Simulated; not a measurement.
# CoO: tests of the settings

Aim, for CoO: see how the mixing preconditioner moves the results.

Computed with an electronic-structure code (DFT PBE, scalar-relativistic, plane waves, PAW, unless a step's input says otherwise).

2 further runs of the same task are left out: 1 for a broken database entry, 1 set aside as unsound or not needed.

**1. The system as given**

It takes space group I4/mmm (No. 139, tetragonal). Conventional cell: a = 3.016 Å, b = 3.016 Å, c = 4.214 Å, α = 90.00°, β = 90.00°, γ = 90.00°. Co (site symmetry 4/mmm) is surrounded by 6 O at 2.11 to 2.13 Å. O (site symmetry 4/mmm) has 6 Co at 2.11 to 2.13 Å as nearest neighbours.

Structure file:

```
Co O
1.0
    -1.50800    1.50800    2.10725
     1.50800   -1.50800    2.10725
     1.50800    1.50800   -2.10725
Co O
1 1
Direct
  0.00000 0.00000 0.00000
  0.50000 0.50000 0.00000
```

Source of the structure: the Crystallography Open Database. It is taken as it stands there.

**2. The base input**

The input, input.yaml:

```yaml
crystal:
  lattice:
    - [-1.5080001529, 1.5080001529, 2.1072499549]
    - [1.5080001529, -1.5080001529, 2.1072499549]
    - [1.5080001529, 1.5080001529, -2.1072499549]
  atoms:
    - { symbol: Co, position: [0.0, 0.0, 0.0], spin: 2.7 }
    - { symbol: O, position: [0.5, 0.5, 0.0], spin: 0.34 }
basis:
  ecutwfc: 420
kpoints:
  mp_grid: { grid: [20, 20, 20] }
hamiltonian:
  xc: pbe
scf:
  occupations: { method: gaussian, width: 0.1 }
output:
  forces: true
  stress: true
  eigenvalues: true
  populations: true
magnetization:
  spin_polarized: true
```

Its results, from an earlier run: -2846.0495 eV/atom at zero smearing, pressure 0.00 GPa, largest force 0.000 eV/Å, no gap on the mesh, site moments Co +2.48, O +0.32 μB, in 13 SCF cycles and 47 s.

**3. Mixing preconditioner set to kerker**

input.yaml, as its differences from that of step 2:

```diff
@@ -6,4 +6,4 @@
   atoms:
-    - { symbol: Co, position: [0.0, 0.0, 0.0], spin: 2.7 }
-    - { symbol: O, position: [0.5, 0.5, 0.0], spin: 0.34 }
+    - { symbol: Co, position: [0.0, 0.0, 0.0], spin: 2.73 }
+    - { symbol: O, position: [0.5, 0.5, 0.0], spin: 0.35 }
 basis:
@@ -16,2 +16,6 @@
   occupations: { method: gaussian, width: 0.1 }
+  mixing: { preconditioner: kerker }
+  max_iter: 120
+  lower_state_search: "off"
+  initial_density: { chi_scale: 0, normalization: atom }
 output:
```

Started as:

```
$ dft run input.yaml --threads 1 --pin off --max-ram 2560MiB --backend cpu --events-out ev --progress --plain --runs-dir out
```

The program printed, shortened:

```text
Warning: RAYON_NUM_THREADS=1 ignored (pool sized by the plan → 1); use --threads N
[...]
Pseudopotentials: kind: paw
Pseudopotential: Co, paw, valence charge 17, recommended cutoff 420 eV (normal), Co.paw
Pseudopotential: O, paw, valence charge 6, recommended cutoff 420 eV (normal), O.paw
Functional definition: PBE
[...]
Crystal: 2 atoms, lattice volume = 19.168 Å³
Basis set: ecut = 420 eV, 339 PW (Γ), exchange–correlation on 48×48×48 points (8 copies of the dense FFT grid, shifted against one another)
Bands: 18, of which v1, the nominal top of the filled ones, is band 12 counted from 1 (11 counted from 0)
Symmetry: 16 space group operations
Space group: I4/mmm (ITA 139), of the structure as read, at distance tolerance 2.7e-5 Å
Magnetic group: BNS 139.531 (UNI 1191), of the structure as read, at distance tolerance 2.7e-5 Å
k-points: 641 of 8000
[...]
Starting moments: Σ|m| = 3.08 μB on 2 of 2 sites
[...]
spin=Collinear: Kerker preconditioning applied to the charge; magnetization (m = ρ↑ − ρ↓) channel mixes plain (no charge-response kernel on spin).
SCF iter   1: F=—  HF=-5692.506855 eV  |F-HF|=—  |Δ(HF+E_count)|=         —  Δρ=8.84e-2 (↑7.35e-2 ↓8.84e-2)  dr2=2.87e0  dr2_m=4.72e-1  M=3.000 μB ∫|m|=3.002 μB  β_m=0.30  ethr=3.10e-3  ⟨swp⟩=4.5  Hψ=92953  notcnv=0
[...]
spin-set hold released at iteration 7 (site moments contracting): the magnetisation degrees of freedom join the quasi-Newton model from the next iteration; the mixer history was flushed
[...]
SCF iter  15: F=-5692.109486 eV  HF=-5692.109486 eV  |F-HF|=2.35e-9  |Δ(HF+E_count)|=   2.15e-8  Δρ=4.33e-6 (↑4.33e-6 ↓3.88e-6)  dr2=4.47e-9  dr2_m=1.72e-9  M=2.924 μB ∫|m|=2.940 μB  ethr=4.35e-10  ⟨swp⟩=2.5  Hψ=73198  notcnv=0
[...]
SCF converged after 15 iterations
Magnetization: 2.9244 μB (12.9622 up, 10.0378 down)
Absolute magnetization: 2.9399 μB (∫|ρ↑−ρ↓|, with the PAW one-centre terms)
Spin contamination: 0.0079 ħ² per cell (⟨S²⟩ above its minimum at these occupations)
Per-site moments (μB) at R_I (Å): [(2.48112998673649, 0.8692406063962499), (0.31921532650443907, 0.8692406063962499)]
Free energy (F): -5692.109486 eV
[...]
E sigma→0 (E₀):  -5692.099064 eV
Entropy (-TS):   -0.020844 eV (-10.422 meV/atom)
Fermi energy:    14.057687 eV
[...]
--- Forces (eV/Å), atoms counted from 1 ---
  atom   1  Co    -0.00000000     0.00000000    -0.00000000
  atom   2  O     -0.00000000     0.00000000     0.00000000
[...]
--- Stress (GPa, compression-positive) ---
       -0.026424       0.000000      -0.000000
        0.000000      -0.026424      -0.000000
        0.000000       0.000000       0.040585
  P = ⅓ Tr σ = -0.0041 GPa (-0.041 kbar)
--- Band table (eV; the first three rows and the last of 1282) ---
  k-point 0 ↑: bands = ["-82.8319", "-46.1604", "-46.0636", "-46.0636", "-6.2779", "10.7514", "10.7633", "10.8171", "10.8580", "10.8580", "10.9013", "10.9013", "11.0406", "15.0039", "30.8054", "32.1028", "32.1028", "32.1577"]
[...]
--- Löwdin populations: 2 sites ---
  site symbol       q [e]    m [muB]
     0     Co     15.9067     2.5256
     1      O      6.9722     0.4034
  spilling = 0.005265 (of n_electrons = 23.000000)
```

Wall time 38 s (1 thread of Intel Xeon at 2.70GHz, shared host); peak memory 0.61 GiB.

Read-out: -2846.0495 eV/atom at zero smearing, pressure 0.00 GPa and no gap on the mesh. Site moments in spheres: Co +2.48, O +0.32 μB; cell moment 2.92 μB.

**4. Mixing preconditioner: kerker-dos**

input.yaml, as its differences from that of step 3:

```diff
@@ -16,3 +16,3 @@
   occupations: { method: gaussian, width: 0.1 }
-  mixing: { preconditioner: kerker }
+  mixing: { preconditioner: kerker_dos }
   max_iter: 120
```

Started as:

```
$ dft run input.yaml --threads 1 --pin off --max-ram 2560MiB --backend cpu --events-out ev --progress --plain --runs-dir out
```

The program printed:

```text
Warning: RAYON_NUM_THREADS=1 ignored (pool sized by the plan → 1); use --threads N
Engine: dft, x86_64-unknown-linux-gnu
[... 4 set-up lines as earlier in the session ...]
  parameter kappa = 0.804
  parameter beta = 0.06672455060314922
  exchange = pbe_x(kappa = kappa, mu = beta*pi^2/3)
  correlation = pbe_c(beta = beta)
Crystal: 2 atoms, lattice volume = 19.168 Å³
Basis set: ecut = 420 eV, 339 PW (Γ), exchange–correlation on 48×48×48 points (8 copies of the dense FFT grid, shifted against one another)
Bands: 18, of which v1, the nominal top of the filled ones, is band 12 counted from 1 (11 counted from 0)
[... 2 set-up lines as earlier in the session ...]
Magnetic group: BNS 139.531 (UNI 1191), of the structure as read, at distance tolerance 2.7e-5 Å
k-points: 641 of 8000
Non-local potential: Co, projectors of the file, l = 0: 3, l = 1: 2, l = 2: 3, l = 3: 1
Non-local potential: O, projectors of the file, l = 0: 2, l = 1: 2, l = 2: 1
PAW form: soft (Blöchl's): semilocal exchange-correlation on the pseudo side does not see the compensation charge
PAW one-centre angular grid: Co, 590 points (default); XC on 64 Gauss nodes
PAW one-centre angular grid: O, 110 points (default); XC on 64 Gauss nodes
Initial density: superposition of atomic densities (neutral atoms: chi_scale 0, normalization atom)
Starting moments: Σ|m| = 3.08 μB on 2 of 2 sites
Initial wavefunctions: pseudopotential atomic-orbital guess
Functional: x = pbe(κ = 0.804, μ = 0.2195149727645171), c = pbe(β = 0.06672455060314922)
spin=Collinear: DOS-adaptive Kerker preconditioning applied to the charge; magnetization (m = ρ↑ − ρ↓) channel mixes plain (no charge-response kernel on spin).
SCF iter   1: F=—  HF=-5692.506855 eV  |F-HF|=—  |Δ(HF+E_count)|=         —  Δρ=8.84e-2 (↑7.35e-2 ↓8.84e-2)  dr2=2.87e0  dr2_m=4.72e-1  M=3.000 μB ∫|m|=3.002 μB  β_m=0.30  ethr=3.10e-3  ⟨swp⟩=4.5  Hψ=92953  notcnv=0
SCF iter   2: F=—  HF=-5692.410294 eV  |F-HF|=—  |Δ(HF+E_count)|=   9.66e-2  Δρ=6.93e-2 (↑5.73e-2 ↓6.93e-2)  dr2=2.03e0  dr2_m=2.41e-1  M=3.000 μB ∫|m|=3.004 μB  β_m=0.30  ethr=3.10e-3  ⟨swp⟩=2.0  Hψ=38622  notcnv=0  defer=970
SCF iter   3: F=—  HF=-5691.948940 eV  |F-HF|=—  |Δ(HF+E_count)|=   4.61e-1  Δρ=3.09e-2 (↑3.01e-2 ↓3.09e-2)  dr2=1.68e-1  dr2_m=4.84e-2  M=2.920 μB ∫|m|=2.923 μB  β_m=1.00  ethr=3.10e-3  ⟨swp⟩=2.4  Hψ=38887  notcnv=0  defer=970
SCF iter   4: F=—  HF=-5692.052643 eV  |F-HF|=—  |Δ(HF+E_count)|=   1.04e-1  Δρ=2.07e-2 (↑2.07e-2 ↓1.78e-2)  dr2=1.36e-1  dr2_m=1.35e-2  M=2.971 μB ∫|m|=2.984 μB  β_m=1.00  ethr=7.29e-4  ⟨swp⟩=2.1  Hψ=42658  notcnv=0  defer=1531
SCF iter   5: F=—  HF=-5692.055917 eV  |F-HF|=—  |Δ(HF+E_count)|=   3.27e-3  Δρ=6.17e-2 (↑2.67e-2 ↓6.17e-2)  dr2=6.28e-1  dr2_m=2.28e-1  M=2.638 μB ∫|m|=2.653 μB  β_m=0.30  ethr=5.90e-4  ⟨swp⟩=2.2  Hψ=36433  notcnv=0  defer=1531
SCF iter   6: F=—  HF=-5692.053574 eV  |F-HF|=—  |Δ(HF+E_count)|=   2.34e-3  Δρ=4.25e-2 (↑1.68e-2 ↓4.25e-2)  dr2=3.66e-1  dr2_m=8.26e-2  M=2.660 μB ∫|m|=2.675 μB  β_m=1.00  ethr=5.90e-4  ⟨swp⟩=1.5  Hψ=34460  notcnv=0  defer=1532
SCF iter   7: F=—  HF=-5692.083063 eV  |F-HF|=—  |Δ(HF+E_count)|=   2.95e-2  Δρ=1.90e-2 (↑1.90e-2 ↓1.23e-2)  dr2=2.65e-2  dr2_m=3.81e-2  M=2.774 μB ∫|m|=2.789 μB  β_m=0.30  ethr=5.90e-4  ⟨swp⟩=2.6  Hψ=35522  notcnv=0  defer=1532
SCF iter   8: F=—  HF=-5692.092993 eV  |F-HF|=—  |Δ(HF+E_count)|=   9.93e-3  Δρ=1.57e-2 (↑1.57e-2 ↓1.54e-2)  dr2=6.90e-3  dr2_m=3.97e-2  M=2.818 μB ∫|m|=2.832 μB  β_m=1.00  ethr=1.15e-4  ⟨swp⟩=1.5  Hψ=34592  notcnv=0  defer=1552
SCF iter   9: F=—  HF=-5692.108363 eV  |F-HF|=—  |Δ(HF+E_count)|=   1.54e-2  Δρ=1.18e-2 (↑5.68e-3 ↓1.18e-2)  dr2=7.35e-3  dr2_m=1.23e-2  M=2.890 μB ∫|m|=2.904 μB  β_m=1.00  ethr=3.00e-5  ⟨swp⟩=2.0  Hψ=42234  notcnv=0  defer=1552
SCF iter  10: F=—  HF=-5692.103655 eV  |F-HF|=—  |Δ(HF+E_count)|=   4.71e-3  Δρ=6.82e-3 (↑3.12e-3 ↓6.82e-3)  dr2=1.12e-2  dr2_m=1.63e-3  M=2.919 μB ∫|m|=2.933 μB  β_m=1.00  ethr=3.00e-5  ⟨swp⟩=1.5  Hψ=22487  notcnv=0  defer=1552
SCF iter  11: F=—  HF=-5692.086501 eV  |F-HF|=—  |Δ(HF+E_count)|=   1.72e-2  Δρ=1.75e-2 (↑6.16e-3 ↓1.75e-2)  dr2=3.37e-2  dr2_m=1.72e-2  M=2.829 μB ∫|m|=2.844 μB  β_m=0.30  ethr=3.00e-5  ⟨swp⟩=2.0  Hψ=42002  notcnv=0  defer=1552
SCF iter  12: F=—  HF=-5692.105876 eV  |F-HF|=—  |Δ(HF+E_count)|=   1.94e-2  Δρ=4.16e-3 (↑1.59e-3 ↓4.16e-3)  dr2=2.19e-3  dr2_m=5.65e-4  M=2.876 μB ∫|m|=2.890 μB  β_m=0.30  ethr=3.00e-5  ⟨swp⟩=2.1  Hψ=41720  notcnv=0  defer=1551
SCF iter  13: F=—  HF=-5692.105219 eV  |F-HF|=—  |Δ(HF+E_count)|=   6.57e-4  Δρ=9.56e-4 (↑9.56e-4 ↓8.10e-4)  dr2=4.61e-5  dr2_m=1.00e-4  M=2.893 μB ∫|m|=2.907 μB  β_m=1.00  ethr=9.51e-6  ⟨swp⟩=2.1  Hψ=35625  notcnv=0  defer=1551
SCF iter  14: F=—  HF=-5692.107024 eV  |F-HF|=—  |Δ(HF+E_count)|=   1.80e-3  Δρ=9.94e-4 (↑9.71e-4 ↓9.94e-4)  dr2=5.13e-5  dr2_m=1.39e-4  M=2.902 μB ∫|m|=2.916 μB  β_m=1.00  ethr=2.00e-7  ⟨swp⟩=2.0  Hψ=36183  notcnv=0  defer=1551
SCF iter  15: F=—  HF=-5692.108718 eV  |F-HF|=—  |Δ(HF+E_count)|=   1.69e-3  Δρ=9.28e-4 (↑2.94e-4 ↓9.28e-4)  dr2=1.84e-4  dr2_m=2.76e-5  M=2.899 μB ∫|m|=2.914 μB  β_m=0.30  ethr=2.00e-7  ⟨swp⟩=2.0  Hψ=36300  notcnv=0  defer=1551
Mixer restart at iter 15: flushing history
spin-set hold released at iteration 15 (site moments' squared step at or under half its running peak, from the soft ceiling on): the magnetisation degrees of freedom join the quasi-Newton model from the next iteration; the mixer history was flushed
SCF iter  16: F=—  HF=-5692.109007 eV  |F-HF|=—  |Δ(HF+E_count)|=   2.89e-4  Δρ=5.11e-4 (↑4.54e-4 ↓5.11e-4)  dr2=4.02e-5  dr2_m=2.36e-5  M=2.904 μB ∫|m|=2.919 μB  β_m=0.65  ethr=2.00e-7  ⟨swp⟩=2.2  Hψ=28479  notcnv=0  defer=1551
SCF iter  17: F=—  HF=-5692.109385 eV  |F-HF|=—  |Δ(HF+E_count)|=   3.78e-4  Δρ=1.33e-3 (↑9.47e-4 ↓1.33e-3)  dr2=6.44e-5  dr2_m=2.02e-4  M=2.915 μB ∫|m|=2.930 μB  β_m=0.68  ethr=1.75e-7  ⟨swp⟩=2.0  Hψ=36322  notcnv=0  defer=1551
SCF iter  18: F=—  HF=-5692.109492 eV  |F-HF|=—  |Δ(HF+E_count)|=   1.07e-4  Δρ=1.08e-3 (↑3.59e-4 ↓1.08e-3)  dr2=1.55e-4  dr2_m=6.04e-5  M=2.923 μB ∫|m|=2.938 μB  β_m=0.66  ethr=1.75e-7  ⟨swp⟩=2.0  Hψ=35491  notcnv=0  defer=1551
SCF iter  19: F=—  HF=-5692.109466 eV  |F-HF|=—  |Δ(HF+E_count)|=   2.66e-5  Δρ=3.37e-4 (↑2.31e-4 ↓3.37e-4)  dr2=3.31e-5  dr2_m=2.28e-6  M=2.926 μB ∫|m|=2.941 μB  β_m=0.83  ethr=1.75e-7  ⟨swp⟩=2.0  Hψ=35897  notcnv=0  defer=1551
SCF iter  20: F=—  HF=-5692.109485 eV  |F-HF|=—  |Δ(HF+E_count)|=   1.90e-5  Δρ=2.45e-4 (↑1.52e-4 ↓2.45e-4)  dr2=1.15e-5  dr2_m=1.51e-6  M=2.925 μB ∫|m|=2.940 μB  β_m=0.91  ethr=1.44e-7  ⟨swp⟩=2.2  Hψ=27046  notcnv=0  defer=1551
SCF iter  21: F=—  HF=-5692.109485 eV  |F-HF|=—  |Δ(HF+E_count)|=   4.29e-7  Δρ=1.13e-4 (↑8.51e-5 ↓1.13e-4)  dr2=3.97e-6  dr2_m=2.22e-7  M=2.924 μB ∫|m|=2.940 μB  β_m=0.96  ethr=5.02e-8  ⟨swp⟩=2.5  Hψ=33673  notcnv=0  defer=1551
SCF iter  22: F=—  HF=-5692.109485 eV  |F-HF|=—  |Δ(HF+E_count)|=   8.96e-8  Δρ=1.03e-4 (↑4.86e-5 ↓1.03e-4)  dr2=1.82e-6  dr2_m=4.51e-7  M=2.925 μB ∫|m|=2.940 μB  β_m=0.98  ethr=1.73e-8  ⟨swp⟩=2.3  Hψ=31828  notcnv=0  defer=1551
SCF iter  23: F=—  HF=-5692.109486 eV  |F-HF|=—  |Δ(HF+E_count)|=   3.85e-7  Δρ=6.35e-5 (↑2.73e-5 ↓6.35e-5)  dr2=4.53e-7  dr2_m=1.24e-7  M=2.924 μB ∫|m|=2.940 μB  β_m=0.99  ethr=7.93e-9  ⟨swp⟩=2.2  Hψ=29182  notcnv=0  defer=1551
SCF iter  24: F=—  HF=-5692.109486 eV  |F-HF|=—  |Δ(HF+E_count)|=   1.76e-7  Δρ=2.19e-5 (↑1.52e-5 ↓2.19e-5)  dr2=1.59e-7  dr2_m=1.08e-8  M=2.924 μB ∫|m|=2.940 μB  β_m=0.99  ethr=1.97e-9  ⟨swp⟩=2.5  Hψ=36097  notcnv=0  defer=1551
iter 25 met the thresholds in force, and the SCF goes on: an eigenvalue changes by 0.77 meV, over its tolerance of 0.50 meV (output.eigenvalues, Limitations)
SCF iter  25: F=-5692.109486 eV  HF=-5692.109486 eV  |F-HF|=1.15e-8  |Δ(HF+E_count)|=   3.81e-8  Δρ=1.14e-5 (↑7.46e-6 ↓1.14e-5)  dr2=5.19e-8  dr2_m=2.55e-9  M=2.924 μB ∫|m|=2.940 μB  β_m=1.00  ethr=4.35e-10  ⟨swp⟩=8.5  Hψ=88158  notcnv=0
SCF iter  26: F=-5692.109486 eV  HF=-5692.109486 eV  |F-HF|=7.51e-10  |Δ(HF+E_count)|=   3.04e-9  Δρ=5.14e-6 (↑4.45e-6 ↓5.14e-6)  dr2=1.18e-8  dr2_m=4.79e-10  M=2.924 μB ∫|m|=2.940 μB  ethr=2.26e-10  ⟨swp⟩=2.0  Hψ=64504  notcnv=0
SCF 1 converged in 26 iterations: F = -5692.109486 eV  dr2 = 1.18e-8
SCF converged after 26 iterations
an eigenvalue changed by more than its tolerance at an iteration that met the thresholds in force, so the SCF went on 1 time: the last check found none over its tolerance
Magnetization: 2.9244 μB (12.9622 up, 10.0378 down)
Absolute magnetization: 2.9399 μB (∫|ρ↑−ρ↓|, with the PAW one-centre terms)
Spin contamination: 0.0079 ħ² per cell (⟨S²⟩ above its minimum at these occupations)
Per-site moments (μB) at R_I (Å): [(2.4811484289717187, 0.8692406063962499), (0.3192300836274916, 0.8692406063962499)]
Free energy (F): -5692.109486 eV
Harris-Foulkes:  -5692.109486 eV  (|F-HF|=7.51e-10)
Internal energy: -5692.088642 eV  (E = F + TS)
E sigma→0 (E₀):  -5692.099064 eV
Entropy (-TS):   -0.020843 eV (-10.422 meV/atom)
Fermi energy:    14.057720 eV
--- Per-component energies (eV) ---
  E_band       = -302.064328
  E_kinetic    = 617.787232
  E_local      = -3421.661344  (includes V_loc(G=0)·N_el)
  E_nonlocal   = 514.251103
  E_hartree    = 1405.216073
  E_xc         = -228.713540
  E_vxc        = -293.938700  (∫ρ·V_xc dr)
  E_paw        = -1676.980502  (= ΣΔE_a)
  E_vpaw       = -528.941034  (= ΣTr[D̂ρ^β])
  E_aug_tail   = 0.002475  (compensation charges beyond the density's cutoff)
  E_ewald      = -2901.990140
  E_smearing   = -0.020843  (= −TS)
  E_closure    = -0.000000  (closes the sum)
  Σ components = -5692.109486   (vs F -5692.109486, Δ=0.00e0)
--- Forces (eV/Å), atoms counted from 1 ---
  atom   1  Co    -0.00000000     0.00000000     0.00000000
  atom   2  O     -0.00000000    -0.00000000     0.00000000
  max |Σ_I F_I| component: 1.91e-31 eV/Å
--- Stress (GPa, compression-positive) ---
       -0.026164       0.000000       0.000000
        0.000000      -0.026164       0.000000
        0.000000      -0.000000       0.040605
  P = ⅓ Tr σ = -0.0039 GPa (-0.039 kbar)
--- Band table (eV; the first three rows and the last of 1282) ---
  k-point 0 ↑: bands = ["-82.8319", "-46.1605", "-46.0636", "-46.0636", "-6.2779", "10.7513", "10.7633", "10.8171", "10.8580", "10.8580", "10.9012", "10.9012", "11.0407", "15.0039", "30.8054", "32.1028", "32.1028", "32.1578"]
  k-point 1 ↑: bands = ["-82.8319", "-46.1609", "-46.0645", "-46.0639", "-6.2430", "10.0168", "10.5412", "10.6187", "10.7629", "10.8795", "11.1834", "11.2863", "11.4359", "15.2597", "30.0761", "31.8034", "31.8037", "33.0142"]
  k-point 2 ↑: bands = ["-82.8316", "-46.1619", "-46.0670", "-46.0649", "-6.1422", "9.1861", "10.2548", "10.3346", "10.7872", "10.8165", "11.4855", "11.5859", "11.8422", "15.9480", "29.0973", "31.1286", "31.2003", "32.1528"]
  k-point 640 ↓: bands = ["-79.7656", "-43.1706", "-43.1047", "-43.1047", "-4.4044", "7.5490", "10.1104", "10.1104", "11.7706", "14.2019", "14.2019", "14.6591", "15.0577", "20.7412", "24.3976", "26.2602", "30.3053", "30.3053"]
--- Löwdin populations: 2 sites ---
  site symbol       q [e]    m [muB]
     0     Co     15.9067     2.5256
     1      O      6.9722     0.4034
  spilling = 0.005265 (of n_electrons = 23.000000)
```

Wall time 51 s (1 thread of Intel Xeon at 2.70GHz, shared host); peak memory 0.61 GiB.

Result: -2846.0495 eV/atom at zero smearing, pressure 0.00 GPa and no gap on the mesh. Site moments in spheres: Co +2.48, O +0.32 μB; cell moment 2.92 μB.

(Continued in part 2 of 2.)
